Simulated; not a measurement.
# Mg: single points about a listed cell

Aim: see how energy, forces, stress and gap of Mg answer to swapped elements, distortions that keep the symmetry. Nothing is relaxed unless a step says so.

Computed with an electronic-structure code (DFT PBEsol, scalar-relativistic, plane waves, PAW, unless a step's input says otherwise).

## 1. The structure to begin with

Symmetry: I4/mmm, No. 139, tetragonal system. Conventional cell: a = 3.672 Å, b = 3.672 Å, c = 3.359 Å, α = 90.00°, β = 90.00°, γ = 90.00°. Around Mg (site symmetry 4/mmm) lie 10 Mg at 3.09 to 3.36 Å.

Coordinates:

```
CELL_PARAMETERS angstrom
-1.83599 1.83599 1.67940
1.83599 -1.83599 1.67940
1.83599 1.83599 -1.67940
ATOMIC_POSITIONS crystal
Mg 0.00000 0.00000 0.00000
```

The structure comes from the Materials Project (structure only).

## 2. A distortion that keeps the symmetry

What differs from the listed cell: strain xx, yy, zz, yz, xz, xy = +2.4, +2.4, -3.6, +0.0, +0.0, +0.0 %.

File input.yaml:

```yaml
crystal:
  lattice:
    - [-1.87985347, 1.87985347, 1.6187607408]
    - [1.87985347, -1.87985347, 1.6187607408]
    - [1.87985347, 1.87985347, -1.6187607408]
  atoms:
    - { symbol: Mg, position: [0.0, 0.0, 0.0] }
basis:
  ecutwfc: 420
kpoints:
  mp_grid: { grid: [16, 16, 16] }
hamiltonian:
  xc: pbesol
scf:
  occupations: { method: gaussian, width: 0.1 }
output:
  forces: true
  stress: true
  eigenvalues: true
  populations: true
```

Started as:

```
dft run input.yaml --threads 1 --pin off --max-ram 1331MiB --backend cpu --events-out ev --progress --plain --runs-dir out
```

The log of the run (excerpt; [...] marks lines left out):

```text
Warning: RAYON_NUM_THREADS=1 ignored (pool sized by the plan → 1); use --threads N
[...]
Pseudopotentials: kind: paw
Pseudopotential: Mg, paw, valence charge 10, recommended cutoff 420 eV (normal), Mg.paw
Functional definition: PBEsol
[...]
Crystal: 1 atoms, lattice volume = 22.882 Å³
Basis set: ecut = 420 eV, 457 PW (Γ), exchange–correlation on 48×48×48 points (8 copies of the dense FFT grid, shifted against one another)
Bands: 9, of which v1, the nominal top of the filled ones, is band 5 counted from 1 (4 counted from 0)
Symmetry: 16 space group operations
Space group: I4/mmm (ITA 139), of the structure as read, at distance tolerance 2.8e-5 Å
k-points: 349 of 4096
[...]
SCF iter   1: F=—  HF=-1912.018994 eV  |F-HF|=—  |Δ(HF+E_count)|=         —  Δρ=1.95e-3  dr2=3.63e-4  ethr=1.77e-3  ⟨swp⟩=5.3  Hψ=21967  notcnv=0
[...]
SCF iter   6: F=-1912.018568 eV  HF=-1912.018568 eV  |F-HF|=1.15e-9  |Δ(HF+E_count)|=   5.81e-8  Δρ=2.63e-6  dr2=1.12e-9  ethr=9.30e-10  ⟨swp⟩=3.0  Hψ=11341  notcnv=0
[...]
SCF converged after 6 iterations
Free energy (F): -1912.018568 eV
[...]
E sigma→0 (E₀):  -1912.017637 eV
Entropy (-TS):   -0.001861 eV (-1.861 meV/atom)
Fermi energy:    5.663835 eV
[...]
--- Forces (eV/Å), atoms counted from 1 ---
  atom   1  Mg     0.00000000     0.00000000     0.00000000
[...]
--- Stress (GPa, compression-positive) ---
       -0.639289       0.000000      -0.000000
        0.000000      -0.639289      -0.000000
        0.000000       0.000000       0.453582
  P = ⅓ Tr σ = -0.2750 GPa (-2.750 kbar)
--- Band table (eV; the first three rows and the last of 349) ---
  k-point 0: bands = ["-70.0280", "-36.9565", "-36.9565", "-36.9431", "-1.3092", "16.8247", "19.0689", "19.0689", "19.0781"]
[...]
--- Löwdin populations: 1 site ---
  site symbol       q [e]
     0     Mg      9.4652
  spilling = 0.053478 (of n_electrons = 10.000000)
```

Wall time 11 s (1 thread of an x86-64 CPU, shared host); peak memory 0.35 GiB.

Site by site:

```csv
atom,Löwdin electrons
Mg1,9.47
```

The Löwdin counts miss 0.53 of the 10 electrons, which the atomic orbitals do not span, so they are no charges.

## 3. Substitution of an element: Mg → Ca, probe on a coarse mesh

Against the listed cell: Ca takes all sites of Mg, and lengths are scaled by 1.149 as a first guess of the size; strain xx, yy, zz, yz, xz, xy = +0.5, +0.5, +0.5, +0.0, +0.0, +0.0 %.

File input.yaml:

```yaml
crystal:
  lattice:
    - [-2.1205539259, 2.1205539259, 1.9396966357]
    - [2.1205539259, -2.1205539259, 1.9396966357]
    - [2.1205539259, 2.1205539259, -1.9396966357]
  atoms:
    - { symbol: Ca, position: [0.0, 0.0, 0.0] }
basis:
  ecutwfc: 420
kpoints:
  mp_grid: { grid: [6, 6, 6] }
hamiltonian:
  xc: pbesol
scf:
  occupations: { method: gaussian, width: 0.1 }
output:
  forces: true
  stress: true
  eigenvalues: true
```

Started as:

```
dft run input.yaml --threads 1 --pin off --max-ram 1331MiB --backend cpu --events-out ev --progress --plain --runs-dir out
```

The log of the run (excerpt; [...] marks lines left out):

```text
Warning: RAYON_NUM_THREADS=1 ignored (pool sized by the plan → 1); use --threads N
[...]
[... 1 set-up line as earlier in the session ...]
Pseudopotential: Ca, paw, valence charge 10, recommended cutoff 420 eV (normal), Ca.paw
[... 1 set-up line as earlier in the session ...]
[...]
Crystal: 1 atoms, lattice volume = 34.889 Å³
Basis set: ecut = 420 eV, 671 PW (Γ), exchange–correlation on 48×48×48 points (8 copies of the dense FFT grid, shifted against one another)
Bands: 9, of which v1, the nominal top of the filled ones, is band 5 counted from 1 (4 counted from 0)
[... 1 set-up line as earlier in the session ...]
Space group: I4/mmm (ITA 139), of the structure as read, at distance tolerance 3.3e-5 Å
k-points: 30 of 216
[...]
SCF iter   1: F=—  HF=-1793.669064 eV  |F-HF|=—  |Δ(HF+E_count)|=         —  Δρ=2.67e-3  dr2=2.21e-3  ethr=1.77e-3  ⟨swp⟩=6.4  Hψ=2216  notcnv=0
[...]
SCF iter   6: F=-1793.668565 eV  HF=-1793.668565 eV  |F-HF|=3.05e-10  |Δ(HF+E_count)|=   7.63e-9  Δρ=1.73e-6  dr2=4.88e-10  ethr=2.95e-10  ⟨swp⟩=1.8  Hψ=848  notcnv=0
[...]
SCF converged after 6 iterations
Free energy (F): -1793.668565 eV
[...]
E sigma→0 (E₀):  -1793.665212 eV
Entropy (-TS):   -0.006704 eV (-6.704 meV/atom)
Fermi energy:    6.347682 eV
[...]
--- Forces (eV/Å), atoms counted from 1 ---
  atom   1  Ca    -0.00000000     0.00000000    -0.00000000
[...]
--- Stress (GPa, compression-positive) ---
        2.905764       0.000000       0.000000
        0.000000       2.905764       0.000000
        0.000000      -0.000000       3.537487
  P = ⅓ Tr σ = 3.1163 GPa (31.163 kbar)
--- Band table (eV; the first three rows and the last of 30) ---
  k-point 0: bands = ["-35.0922", "-16.0565", "-16.0388", "-16.0388", "1.9522", "8.5791", "9.1062", "9.1062", "9.8171"]
[...]
```

It took 1.8 s on 1 thread of an x86-64 CPU, shared host; peak memory 0.28 GiB.

## 4. One element swapped: Mg → Ca

Changes to input.yaml since step 3:

```diff
@@ -10,3 +10,3 @@
 kpoints:
-  mp_grid: { grid: [6, 6, 6] }
+  mp_grid: { grid: [14, 14, 14] }
 hamiltonian:
@@ -19 +19,2 @@
   eigenvalues: true
+  populations: true
```

Started as:

```
dft run input.yaml --threads 1 --pin off --max-ram 1331MiB --backend cpu --events-out ev --progress --plain --runs-dir out
```

The log of the run (excerpt; [...] marks lines left out):

```text
Warning: RAYON_NUM_THREADS=1 ignored (pool sized by the plan → 1); use --threads N
[...]
[... 3 set-up lines as earlier in the session ...]
[...]
Crystal: 1 atoms, lattice volume = 34.889 Å³
Basis set: ecut = 420 eV, 671 PW (Γ), exchange–correlation on 48×48×48 points (8 copies of the dense FFT grid, shifted against one another)
Bands: 9, of which v1, the nominal top of the filled ones, is band 5 counted from 1 (4 counted from 0)
[... 2 set-up lines as earlier in the session ...]
k-points: 244 of 2744
[...]
SCF iter   1: F=—  HF=-1793.669909 eV  |F-HF|=—  |Δ(HF+E_count)|=         —  Δρ=2.68e-3  dr2=2.24e-3  ethr=1.77e-3  ⟨swp⟩=6.0  Hψ=18126  notcnv=0
[...]
SCF iter   6: F=-1793.669325 eV  HF=-1793.669325 eV  |F-HF|=3.10e-10  |Δ(HF+E_count)|=   3.86e-9  Δρ=1.52e-6  dr2=4.65e-10  ethr=8.67e-11  ⟨swp⟩=2.0  Hψ=6742  notcnv=0
[...]
SCF converged after 6 iterations
Free energy (F): -1793.669325 eV
[...]
E sigma→0 (E₀):  -1793.666116 eV
Entropy (-TS):   -0.006417 eV (-6.417 meV/atom)
Fermi energy:    6.333247 eV
[...]
--- Forces (eV/Å), atoms counted from 1 ---
  atom   1  Ca    -0.00000000    -0.00000000    -0.00000000
[...]
--- Stress (GPa, compression-positive) ---
        3.007141       0.000000       0.000000
        0.000000       3.007141       0.000000
        0.000000      -0.000000       3.674123
  P = ⅓ Tr σ = 3.2295 GPa (32.295 kbar)
--- Band table (eV; the first three rows and the last of 244) ---
  k-point 0: bands = ["-35.0948", "-16.0588", "-16.0411", "-16.0411", "1.9512", "8.5765", "9.1037", "9.1037", "9.8172"]
[...]
--- Löwdin populations: 1 site ---
  site symbol       q [e]
     0     Ca      9.5043
  spilling = 0.049575 (of n_electrons = 10.000000)
```

Wall time 12 s (1 thread of an x86-64 CPU, shared host); peak memory 0.36 GiB.

By site:

```csv
atom,Löwdin electrons
Ca1,9.50
```

The Löwdin counts miss 0.50 of the 10 electrons, which the atomic orbitals do not span, so they are no charges.

## 5. Variant: dispersion d3bj

Changes to input.yaml since step 4:

```diff
@@ -13,2 +13,3 @@
   xc: pbesol
+  dispersion: d3bj
 scf:
@@ -17,4 +18,3 @@
   forces: true
+  eigenvalues: true
   stress: true
-  eigenvalues: true
-  populations: true
```

Started as:

```
dft run input.yaml --threads 1 --pin off --max-ram 1331MiB --backend cpu --events-out ev --progress --plain --runs-dir out
```

The log of the run (excerpt; [...] marks lines left out):

```text
Warning: RAYON_NUM_THREADS=1 ignored (pool sized by the plan → 1); use --threads N
[...]
[... 3 set-up lines as earlier in the session ...]
[...]
Crystal: 1 atoms, lattice volume = 34.889 Å³
Basis set: ecut = 420 eV, 671 PW (Γ), exchange–correlation on 48×48×48 points (8 copies of the dense FFT grid, shifted against one another)
Bands: 9, of which v1, the nominal top of the filled ones, is band 5 counted from 1 (4 counted from 0)
[... 2 set-up lines as earlier in the session ...]
k-points: 244 of 2744
[...]
SCF iter   1: F=—  HF=-1793.961425 eV  |F-HF|=—  |Δ(HF+E_count)|=         —  Δρ=2.68e-3  dr2=2.24e-3  ethr=1.77e-3  ⟨swp⟩=6.0  Hψ=18126  notcnv=0
[...]
SCF iter   6: F=-1793.960840 eV  HF=-1793.960840 eV  |F-HF|=3.10e-10  |Δ(HF+E_count)|=   3.86e-9  Δρ=1.52e-6  dr2=4.65e-10  ethr=8.67e-11  ⟨swp⟩=2.0  Hψ=6742  notcnv=0
[...]
SCF converged after 6 iterations
Free energy (F): -1793.960840 eV
[...]
E sigma→0 (E₀):  -1793.957631 eV
Entropy (-TS):   -0.006417 eV (-6.417 meV/atom)
Fermi energy:    6.333247 eV
[...]
--- Forces (eV/Å), atoms counted from 1 ---
  atom   1  Ca     0.00000000    -0.00000000    -0.00000000
[...]
--- Stress (GPa, compression-positive) ---
        1.599113       0.000000       0.000000
        0.000000       1.599113      -0.000000
        0.000000       0.000000       2.252335
  P = ⅓ Tr σ = 1.8169 GPa (18.169 kbar)
--- Band table (eV; the first three rows and the last of 244) ---
  k-point 0: bands = ["-35.0948", "-16.0588", "-16.0411", "-16.0411", "1.9512", "8.5765", "9.1037", "9.1037", "9.8172"]
[...]
```

It took 8.8 s on 1 thread of an x86-64 CPU, shared host; peak memory 0.37 GiB.

```csv
run,ending,energy change,pressure (GPa),gap (eV),force (eV/Å),cycles,time
step 4,converged,0,3.2,0.00,0.00,6,12 s
variant,converged,-291.5 meV/atom (with the dispersion term),1.8,0.00,0.00,6,8.8 s
```

Changing the dispersion term moves the energy by -291.5 meV/atom, and the pressure goes from 3.2 to 1.8 GPa. The dispersion term adds attraction between atoms and pulls the pressure down. Cost: the same number of cycles.

## 6. Summary of results

```
step                                  case  energy (meV/atom)  pressure (GPa)  largest force (eV/Å)  gap on the mesh (eV)
   2  a distortion that keeps the symmetry               +0.0            -0.3                  0.00                  0.00
   4          one element swapped: Mg → Ca                n/a             3.2                  0.00                  0.00
```

Energies are counted from step 2, with the smearing taken to zero. Other atoms or functionals have another zero of energy (n/a). A gap of 0.00 means a metal on the mesh.

After the swap in step 4 the pressure is 3.2 GPa, so the guessed size was too small.
